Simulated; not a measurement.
**C₂H₄BN: single points with varied inputs**

How do the results and run time of C₂H₄BN respond when the settings are drawn wide?

Computed with an electronic-structure code, Gaussian basis. Level: the settings change from run to run.

1 further run of the same task is left out (it didn't finish).

**1. The molecule**

An earlier PBE0-D4 in a triple-zeta def2 set relaxation fixed the geometry.

SMILES `BC1C=N1`, 8 atoms, charge 0, spin multiplicity 1.

Atoms are counted from 1 here; the program's logs count them from 0.

Bond lengths: B1–C2 1.521 Å, B1–H5 1.197 Å, B1–H6 1.196 Å, C2–C3 1.480 Å, C2–N4 1.594 Å, C2–H7 1.088 Å, C3–N4 1.229 Å, C3–H8 1.082 Å. Angles: C2–B1–H5 120.4°, C2–B1–H6 119.5°, H5–B1–H6 120.1°, B1–C2–C3 120.1°, B1–C2–N4 118.3°, B1–C2–H7 121.9°, C3–C2–N4 46.9°, C3–C2–H7 114.7°, N4–C2–H7 112.2°, C2–C3–N4 71.4°, C2–C3–H8 146.9°, N4–C3–H8 141.7°, C2–N4–C3 61.7°.

**2. r2SCANh/x2c-TZVPPall**

This run has atoms shaken by 0.15 Å, D3(BJ) with three-body dispersion.

in.yaml

```yaml
crystal:
  periodic: [false, false, false]
  atoms:
    - {symbol: B, position_ang: [-0.264790, 0.942558, -0.345597]}
    - {symbol: C, position_ang: [0.436357, 0.015921, -0.331868]}
    - {symbol: C, position_ang: [0.142955, -1.290019, 0.278769]}
    - {symbol: N, position_ang: [0.808838, -0.770253, 1.037071]}
    - {symbol: H, position_ang: [-0.471276, 2.392775, -0.950133]}
    - {symbol: H, position_ang: [-1.089331, 1.361246, 0.346912]}
    - {symbol: H, position_ang: [1.390072, 0.204262, -0.953242]}
    - {symbol: H, position_ang: [-0.588708, -2.046726, 0.026370]}
basis:
  gaussian: {orbitals: x2c-TZVPPall}
hamiltonian: {xc: {name: r2SCANh}, dispersion: d3bjatm}
output: {forces: true}
```

Launch:

```
$ dft run in.yaml --threads 2 --pin off --events-out ev --progress --plain --max-ram 4352MiB
```

The log of the run, cut to the lines that bear on the results:

```text
Functional definition: r2SCANh
  name "r2SCANh"
  cite "Bursch, Neugebauer, Ehlert & Grimme, J. Chem. Phys. 156, 134105 (2022) doi:10.1063/5.0086040"
  cite "Furness, Kaplan, Ning, Perdew & Sun, J. Phys. Chem. Lett. 11, 8208 (2020) doi:10.1021/acs.jpclett.0c02405"
  cite "Furness, Kaplan, Ning, Perdew & Sun, J. Phys. Chem. Lett. 11, 9248 (2020) doi:10.1021/acs.jpclett.0c03077"
  parent r2scan
[...]
921 factors; their error is unknown
[...]
mean field -4297.21338287 eV, -157.9196790645 hartree, gradient 5.1e-5 eV, S^2 0.000000; 0 other end points of the search recorded, 0 dependent functions left out
[...]
reference -4297.21339369 eV, -157.9196794623 hartree; 14, 14 occupied and 166, 166 virtual orbitals, 921 factors
Total energy: -4297.25320129 eV, -157.9211423647 hartree
Relativity: scalar
Atom 0 at    -0.264790     0.942558    -0.345597 Å, force   -16.355578    23.584666    -0.277013 eV/Å
Atom 1 at     0.436357     0.015921    -0.331868 Å, force    17.274211   -16.112790    -2.527912 eV/Å
Atom 2 at     0.142955    -1.290019     0.278769 Å, force    -5.819128    -4.848168    -5.849703 eV/Å
Atom 3 at     0.808838    -0.770253     1.037071 Å, force     4.933847     3.410917     6.488854 eV/Å
Atom 4 at    -0.471276     2.392775    -0.950133 Å, force     1.284316    -3.108335    -0.148396 eV/Å
Atom 5 at    -1.089331     1.361246     0.346912 Å, force    -0.815740    -0.933229     1.373525 eV/Å
Atom 6 at     1.390072     0.204262    -0.953242 Å, force    -1.048733    -1.642433     0.769504 eV/Å
Atom 7 at    -0.588708    -2.046726     0.026370 Å, force     0.546806    -0.350628     0.171141 eV/Å
Dipole moment:    -0.079902    -0.752791    -0.084606 e Å
```

Run time: 4.9 s. Hardware: 2 threads of Arm Neoverse V1, shared host; peak memory 0.34 GiB.

Largest force 28.702 eV/Å, dipole 3.66 D.

**3. BHLYP/ANO-RCC-VTZP**

This run has charge -1, multiplicity 2, a point charge of 1.00 e beside it.

in.yaml

```yaml
crystal:
  periodic: [false, false, false]
  atoms:
    - {symbol: B, position_ang: [-0.430688, 1.153240, -0.281024]}
    - {symbol: C, position_ang: [0.523561, -0.024067, -0.147532]}
    - {symbol: C, position_ang: [0.032274, -1.325315, 0.357880]}
    - {symbol: N, position_ang: [0.630241, -0.752965, 1.265680]}
    - {symbol: H, position_ang: [-0.290674, 1.948458, -1.164192]}
    - {symbol: H, position_ang: [-1.339528, 1.265661, 0.488631]}
    - {symbol: H, position_ang: [1.454562, -0.075440, -0.707851]}
    - {symbol: H, position_ang: [-0.487749, -2.246672, 0.132409]}
basis:
  gaussian: {orbitals: ANO-RCC-VTZP, point_charges: [{charge: 1.00, position_ang: [5.842, -0.664, 0.546]}]}
total_charge: -1
magnetization: {spin_polarized: true, initial_magnetization: 1}
hamiltonian: {xc: {name: BHLYP}}
```

Launched as before.

The log of the run, cut to the lines that bear on the results:

```text
Functional definition: BHLYP
  name "BHLYP"
  cite "Becke, J. Chem. Phys. 98, 1372 (1993) doi:10.1063/1.464304"
  cite "Becke, Phys. Rev. A 38, 3098 (1988) doi:10.1103/PhysRevA.38.3098"
  cite "Lee, Yang & Parr, Phys. Rev. B 37, 785 (1988) doi:10.1103/PhysRevB.37.785"
[...]
1307 factors; their error is unknown
[...]
a density is far from that of the atoms, so the factors are made again for it
1070 factors; integrals over basis functions are off by at most 1.0e-3 eV
[...]
mean field -4305.65785871 eV, -158.2300078277 hartree, gradient 9.4e-6 eV, S^2 0.750201; 0 other end points of the search recorded, 0 dependent functions left out
reference -4305.65806093 eV, -158.2300152592 hartree; 15, 14 occupied and 161, 162 virtual orbitals, 1070 factors
Total energy: -4305.65806093 eV, -158.2300152592 hartree
Relativity: scalar
```

Wall time 32 s (2 threads of Arm Neoverse V1, shared host); peak memory 0.65 GiB.

⟨S²⟩ 0.750.

**4. wB97M-V/ANO-RCC-VTZP**

Options: high accuracy.

Edit in.yaml of step 3 so:

```diff
@@ -12,5 +12,5 @@
 basis:
-  gaussian: {orbitals: ANO-RCC-VTZP, point_charges: [{charge: 1.00, position_ang: [5.842, -0.664, 0.546]}]}
-total_charge: -1
-magnetization: {spin_polarized: true, initial_magnetization: 1}
-hamiltonian: {xc: {name: BHLYP}}
+  gaussian: {orbitals: ANO-RCC-VTZP}
+hamiltonian: {xc: {name: wB97M-V}}
+accuracy: high
+output: {forces: true}
```

Launched as before.

The log of the run, cut to the lines that bear on the results:

```text
Functional definition: wB97M-V
  name "wB97M-V"
  cite "Mardirossian & Head-Gordon, J. Chem. Phys. 144, 214110 (2016) doi:10.1063/1.4952647"
  cite "Becke, J. Chem. Phys. 107, 8554 (1997) doi:10.1063/1.475007"
  cite "Vydrov & Van Voorhis, J. Chem. Phys. 133, 244103 (2010) doi:10.1063/1.3521275"
  # Of w^i u^j: cxij and so on, Table III.
[...]
  gx(w, u) = 1 - cx + cx01*u + cx10*w
  gss(w, u) = css00 + css04*u^4 + css10*w + css20*w^2 + css43*w^4*u^3
  gos(w, u) = cos00 + cos10*w + (cos20 + cos21*u)*w^2 + (cos60 + cos61*u)*w^6
[...]
      + integral(e_c_pw_mod_opposite_spin*gos(b97_w_opposite, b97_u_opposite)) + vv10(b, c)
3347 factors; integrals over basis functions are off by at most 3.0e-9 eV
517 factors; integrals over basis functions are off by at most 1.7e-9 eV
[...]
reference -4304.15456443 eV, -158.1747627821 hartree; 14, 14 occupied and 162, 162 virtual orbitals, 3347 factors
Total energy: -4304.15456443 eV, -158.1747627821 hartree
Relativity: scalar
Atom 0 at    -0.430688     1.153240    -0.281024 Å, force    -0.115147     0.133369    -0.002245 eV/Å
Atom 1 at     0.523561    -0.024067    -0.147532 Å, force     0.201822     0.135940    -0.186354 eV/Å
Atom 2 at     0.032274    -1.325315     0.357880 Å, force    -0.085470    -0.212496     0.088652 eV/Å
Atom 3 at     0.630241    -0.752965     1.265680 Å, force    -0.071380    -0.058790    -0.039527 eV/Å
Atom 4 at    -0.290674     1.948458    -1.164192 Å, force    -0.020735    -0.110106     0.122226 eV/Å
Atom 5 at    -1.339528     1.265661     0.488631 Å, force     0.124823    -0.022562    -0.097941 eV/Å
Atom 6 at     1.454562    -0.075440    -0.707851 Å, force    -0.107416     0.012122     0.067815 eV/Å
Atom 7 at    -0.487749    -2.246672     0.132409 Å, force     0.073503     0.122523     0.047374 eV/Å
Dipole moment:    -0.112990    -0.353376    -0.309065 e Å
```

Wall time 3.8 min (2 threads of Arm Neoverse V1, shared host); peak memory 1.3 GiB.

Largest force 0.306 eV/Å, dipole 2.32 D.

**5. B2GP-PLYP/cc-pVTZ**

This run has charge +1, multiplicity 2.

Edit in.yaml of step 4 so:

```diff
@@ -12,5 +12,5 @@
 basis:
-  gaussian: {orbitals: ANO-RCC-VTZP}
-hamiltonian: {xc: {name: wB97M-V}}
-accuracy: high
-output: {forces: true}
+  gaussian: {orbitals: cc-pVTZ}
+total_charge: 1
+magnetization: {spin_polarized: true, initial_magnetization: 1}
+hamiltonian: {xc: {name: B2GP-PLYP}}
```

The command is unchanged.

The log of the run, cut to the lines that bear on the results:

```text
Functional definition: B2GP-PLYP
  name "B2GP-PLYP"
  cite "Karton, Tarnopolsky, Lamère, Schatz & Martin, J. Phys. Chem. A 112, 12868 (2008) doi:10.1021/jp801805p"
  cite "Becke, Phys. Rev. A 38, 3098 (1988) doi:10.1103/PhysRevA.38.3098"
  cite "Lee, Yang & Parr, Phys. Rev. B 37, 785 (1988) doi:10.1103/PhysRevB.37.785"
[...]
1009 factors; integrals over basis functions are off by at most 1.1e-3 eV
[...]
mean field -4282.18410807 eV, -157.3673634029 hartree, gradient 7.7e-6 eV, S^2 0.784405; 4 other end points of the search recorded, 0 dependent functions left out
4 core orbitals not correlated: weight in the atoms' cores, before any rotation towards them, 1.000 or more for the frozen orbitals, at most 0.000 for the correlated occupied ones
reference -4282.18421610 eV, -157.3673673728 hartree; 10, 9 occupied and 162, 163 virtual orbitals, 1009 factors
second order -17.82799725 eV of doubles, -0.00000000 eV of singles
Total energy: -4288.60229511 eV, -157.6032274261 hartree
```

Run time: 15 s. Hardware: 2 threads of Arm Neoverse V1, shared host; peak memory 0.44 GiB.

⟨S²⟩ 0.784.

**6. B2GP-PLYP/def2-mTZVPP**

Set apart from the defaults: charge -1, multiplicity 2, a point charge of 0.50 e beside it.

Edit in.yaml of step 5 so:

```diff
@@ -12,4 +12,4 @@
 basis:
-  gaussian: {orbitals: cc-pVTZ}
-total_charge: 1
+  gaussian: {orbitals: def2-mTZVPP, point_charges: [{charge: 0.50, position_ang: [5.777, 0.964, -0.258]}]}
+total_charge: -1
 magnetization: {spin_polarized: true, initial_magnetization: 1}
```

The command is unchanged.

The log of the run, cut to the lines that bear on the results:

```text
Functional definition: B2GP-PLYP
  name "B2GP-PLYP"
  cite "Karton, Tarnopolsky, Lamère, Schatz & Martin, J. Phys. Chem. A 112, 12868 (2008) doi:10.1021/jp801805p"
  cite "Becke, Phys. Rev. A 38, 3098 (1988) doi:10.1103/PhysRevA.38.3098"
  cite "Lee, Yang & Parr, Phys. Rev. B 37, 785 (1988) doi:10.1103/PhysRevB.37.785"
[...]
935 factors; integrals over basis functions are off by at most 1.2e-3 eV
[...]
mean field -4292.64259621 eV, -157.7517057531 hartree, gradient 4.7e-6 eV, S^2 0.766600; 2 other end points of the search recorded, 0 dependent functions left out
4 core orbitals not correlated: weight in the atoms' cores, before any rotation towards them, 1.000 or more for the frozen orbitals, at most 0.000 for the correlated occupied ones
reference -4292.64271492 eV, -157.7517101155 hartree; 11, 10 occupied and 86, 87 virtual orbitals, 935 factors
second order -17.87700656 eV of doubles, -0.00000000 eV of singles
Total energy: -4299.07843728 eV, -157.9882185500 hartree
```

Wall time 4 s (2 threads of Arm Neoverse V1, shared host).

⟨S²⟩ 0.767.

**7. PBE/6-31++G****

Set apart from the defaults: D3(BJ) with three-body dispersion, relativity set to scalar.

Edit in.yaml of step 6 so:

```diff
@@ -12,5 +12,4 @@
 basis:
-  gaussian: {orbitals: def2-mTZVPP, point_charges: [{charge: 0.50, position_ang: [5.777, 0.964, -0.258]}]}
-total_charge: -1
-magnetization: {spin_polarized: true, initial_magnetization: 1}
-hamiltonian: {xc: {name: B2GP-PLYP}}
+  gaussian: {orbitals: "6-31++G**"}
+hamiltonian: {xc: {name: PBE}, dispersion: d3bjatm, pseudopotentials: {relativity: scalar}}
+output: {forces: true}
```

The command is unchanged.

The log of the run, cut to the lines that bear on the results:

```text
Functional definition: PBE
  name "PBE"
  cite "Perdew, Burke & Ernzerhof, Phys. Rev. Lett. 77, 3865 (1996) doi:10.1103/PhysRevLett.77.3865"
  parent pbe
[...]
1001 factors; their error is unknown
[...]
mean field -4298.72325246 eV, -157.9751657486 hartree, gradient 2.8e-5 eV, S^2 0.000000; 0 other end points of the search recorded, 0 dependent functions left out
[...]
reference -4298.72333682 eV, -157.9751688489 hartree; 14, 14 occupied and 86, 86 virtual orbitals, 1001 factors
Total energy: -4298.85258831 eV, -157.9799187533 hartree
Relativity: scalar
Atom 0 at    -0.430688     1.153240    -0.281024 Å, force    -0.040718     0.077408    -0.027444 eV/Å
Atom 1 at     0.523561    -0.024067    -0.147532 Å, force    -0.049104     0.460306    -0.382539 eV/Å
Atom 2 at     0.032274    -1.325315     0.357880 Å, force    -0.827288    -0.942653    -1.029361 eV/Å
Atom 3 at     0.630241    -0.752965     1.265680 Å, force     0.901244     0.550011     1.738821 eV/Å
Atom 4 at    -0.290674     1.948458    -1.164192 Å, force     0.021245     0.135777    -0.161921 eV/Å
Atom 5 at    -1.339528     1.265661     0.488631 Å, force    -0.163320     0.025419     0.137450 eV/Å
Atom 6 at     1.454562    -0.075440    -0.707851 Å, force     0.329735    -0.016438    -0.189803 eV/Å
Atom 7 at    -0.487749    -2.246672     0.132409 Å, force    -0.171795    -0.289829    -0.085204 eV/Å
Dipole moment:    -0.094638    -0.385119    -0.293652 e Å
```

It took 1.5 s on 2 threads of Arm Neoverse V1, shared host.

Largest force 2.034 eV/Å, dipole 2.37 D.

**8. wB97/STO-3G**

Options: coordinates scaled by 1.12, relativity set to scalar, the search for lower states set to light.

in.yaml

```yaml
crystal:
  periodic: [false, false, false]
  atoms:
    - {symbol: B, position_ang: [-0.482370, 1.291629, -0.314747]}
    - {symbol: C, position_ang: [0.586388, -0.026955, -0.165236]}
    - {symbol: C, position_ang: [0.036147, -1.484352, 0.400825]}
    - {symbol: N, position_ang: [0.705870, -0.843321, 1.417561]}
    - {symbol: H, position_ang: [-0.325555, 2.182273, -1.303895]}
    - {symbol: H, position_ang: [-1.500271, 1.417540, 0.547267]}
    - {symbol: H, position_ang: [1.629109, -0.084493, -0.792794]}
    - {symbol: H, position_ang: [-0.546279, -2.516273, 0.148298]}
basis:
  gaussian: {orbitals: STO-3G}
hamiltonian: {xc: {name: wB97}, pseudopotentials: {relativity: scalar}}
scf: {lower_state_search: light}
```

The command is unchanged.

The log of the run, cut to the lines that bear on the results:

```text
Functional definition: wB97
  name "wB97"
  cite "Chai & Head-Gordon, J. Chem. Phys. 128, 084106 (2008) doi:10.1063/1.2834918"
  cite "Becke, J. Chem. Phys. 107, 8554 (1997) doi:10.1063/1.475007"
[...]
  # The coefficients of nought are those of the uniform gas.
[...]
      + integral(e_c_pw_opposite_spin*poly(b97_u_opposite, 1, cos1, cos2, cos3, cos4))
325 factors; integrals over basis functions are off by at most 5.1e-5 eV
151 factors; integrals over basis functions are off by at most 5.9e-6 eV
[...]
mean field -4247.23819962 eV, -156.0831249544 hartree, gradient 2.9e-5 eV, S^2 0.000000; 0 other end points of the search recorded, 0 dependent functions left out
reference -4247.23819396 eV, -156.0831247467 hartree; 14, 14 occupied and 10, 10 virtual orbitals, 325 factors
Total energy: -4247.23819396 eV, -156.0831247467 hartree
Relativity: scalar
```

It took 1.1 s on 2 threads of Arm Neoverse V1, shared host.

**9. wB97X-V/aug-cc-pVTZ**

Options: the search for lower states set to off.

in.yaml

```yaml
crystal:
  periodic: [false, false, false]
  atoms:
    - {symbol: B, position_ang: [-0.430688, 1.153240, -0.281024]}
    - {symbol: C, position_ang: [0.523561, -0.024067, -0.147532]}
    - {symbol: C, position_ang: [0.032274, -1.325315, 0.357880]}
    - {symbol: N, position_ang: [0.630241, -0.752965, 1.265680]}
    - {symbol: H, position_ang: [-0.290674, 1.948458, -1.164192]}
    - {symbol: H, position_ang: [-1.339528, 1.265661, 0.488631]}
    - {symbol: H, position_ang: [1.454562, -0.075440, -0.707851]}
    - {symbol: H, position_ang: [-0.487749, -2.246672, 0.132409]}
basis:
  gaussian: {orbitals: aug-cc-pVTZ}
hamiltonian: {xc: {name: wB97X-V}}
scf: {lower_state_search: off}
```

Launched as before.

The log of the run, cut to the lines that bear on the results:

```text
Functional definition: wB97X-V
  name "wB97X-V"
  cite "Mardirossian & Head-Gordon, Phys. Chem. Chem. Phys. 16, 9904 (2014) doi:10.1039/C3CP54374A"
  cite "Becke, J. Chem. Phys. 107, 8554 (1997) doi:10.1063/1.475007"
  cite "Vydrov & Van Voorhis, J. Chem. Phys. 133, 244103 (2010) doi:10.1063/1.3521275"
[...]
      + integral(e_c_pw_opposite_spin*poly(b97_u_opposite, cos0, cos1)) + vv10(b, c)
[...]
1090 factors; their error is unknown
444 factors; integrals over basis functions are off by at most 2.3e-5 eV
[...]
mean field -4302.72450046 eV, -158.1222089006 hartree, gradient 7.6e-6 eV, S^2 0.000000; 0 other end points of the search recorded, 0 dependent functions left out
reference -4302.72449770 eV, -158.1222087990 hartree; 14, 14 occupied and 262, 262 virtual orbitals, 1090 factors
Total energy: -4302.72449770 eV, -158.1222087990 hartree
Checks for a lower state left out: stability, starts, cluster_reference, orbital_swaps, neighbouring_geometries, increment
```

Run time: 7.5 s. Hardware: 2 threads of Arm Neoverse V1, shared host; peak memory 0.63 GiB.

**10. rPW86-PBE/def2-mTZVP**

Set apart from the defaults: unrestricted orbitals, atoms shaken by 0.15 Å.

in.yaml

```yaml
crystal:
  periodic: [false, false, false]
  atoms:
    - {symbol: B, position_ang: [-0.379469, 1.119324, -0.350948]}
    - {symbol: C, position_ang: [0.554151, 0.091270, -0.622528]}
    - {symbol: C, position_ang: [0.314638, -1.388018, 0.580973]}
    - {symbol: N, position_ang: [0.456575, -0.738223, 1.289692]}
    - {symbol: H, position_ang: [-0.530698, 1.986165, -1.157691]}
    - {symbol: H, position_ang: [-1.716734, 1.358699, 0.644307]}
    - {symbol: H, position_ang: [1.122891, 0.090412, -0.657878]}
    - {symbol: H, position_ang: [-0.123753, -2.435755, -0.141199]}
basis:
  gaussian: {orbitals: def2-mTZVP}
magnetization: {spin_polarized: true, initial_magnetization: 0}
hamiltonian: {xc: {name: rPW86-PBE}}
```

Launched as before.

The log of the run:

```text
Functional definition: rPW86-PBE
  name "rPW86-PBE"
  cite "Murray, Lee & Langreth, J. Chem. Theory Comput. 5, 2754 (2009) doi:10.1021/ct900365q"
  cite "Perdew, Burke & Ernzerhof, Phys. Rev. Lett. 77, 3865 (1996) doi:10.1103/PhysRevLett.77.3865"
  parent pbe
  exchange = rpw86_x
  correlation = pbe_c
856 factors; their error is unknown
mean field evaluation 1: about -4245.9222 eV, gradient 9.2e1 eV
mean field evaluation 2: about -3943.4821 eV, gradient 1.8e2 eV
mean field evaluation 4: about -4272.2620 eV, gradient 5.8e1 eV
mean field evaluation 8: about -4290.5876 eV, gradient 9.3e-1 eV
mean field evaluation 16: about -4290.5705 eV, gradient 3.9e-4 eV
mean field -4290.57052015 eV, -157.6755583625 hartree, gradient 7.9e-5 eV, S^2 0.000000; 0 other end points of the search recorded, 0 dependent functions left out
reference -4290.57062860 eV, -157.6755623479 hartree; 14, 14 occupied and 74, 74 virtual orbitals, 856 factors
Total energy: -4290.57062860 eV, -157.6755623479 hartree
```

It took 3.7 s on 2 threads of Arm Neoverse V1, shared host.

⟨S²⟩ 0.000.

**11. All runs side by side**

| level | charge | multiplicity | geometry | functions | energy (eV) | time |
| --- | --- | --- | --- | --- | --- | --- |
| r2SCANh/x2c-TZVPPall | 0 | 1 | shaken | 180 | -4297.253 | 4.9 s |
| BHLYP/ANO-RCC-VTZP | -1 | 2 | relaxed, point charge | 176 | -4305.658 | 32 s |
| wB97M-V/ANO-RCC-VTZP | 0 | 1 | relaxed | 176 | -4304.155 | 3.8 min |
| B2GP-PLYP/cc-pVTZ | 1 | 2 | relaxed | 176 | -4288.602 | 15 s |
| B2GP-PLYP/def2-mTZVPP | -1 | 2 | relaxed, point charge | 101 | -4299.078 | 4 s |
| PBE/6-31++G** | 0 | 1 | relaxed | 100 | -4298.853 | 1.5 s |
| wB97/STO-3G | 0 | 1 | scaled | 24 | -4247.238 | 1.1 s |
| wB97X-V/aug-cc-pVTZ | 0 | 1 | relaxed | 276 | -4302.724 | 7.5 s |
| rPW86-PBE/def2-mTZVP | 0 | 1 | shaken | 88 | -4290.571 | 3.7 s |

**12. What came out**

| quantity | value |
| --- | --- |
| runs | 9 |
| quickest | wB97/STO-3G, 1.1 s |
| slowest | wB97M-V/ANO-RCC-VTZP, 3.8 min |
| spread of total energies, same state and geometry | 5.3 eV |
| dipole, same state and geometry | 2.32 to 2.37 D |

**Reading.** Run time spans a factor of 217, from wB97/STO-3G to wB97M-V/ANO-RCC-VTZP. The jobs differ in tasks and options as well as level. Total energies at one charge and spin differ by 5 eV between levels, so only differences within one level mean anything. At the PBE0-D4/def2-TZVP geometry and in the same state, runs without warnings or point charges leave forces up to 2.03 eV/Å (PBE/6-31++G**), against 28.7 eV/Å where the atoms were moved.
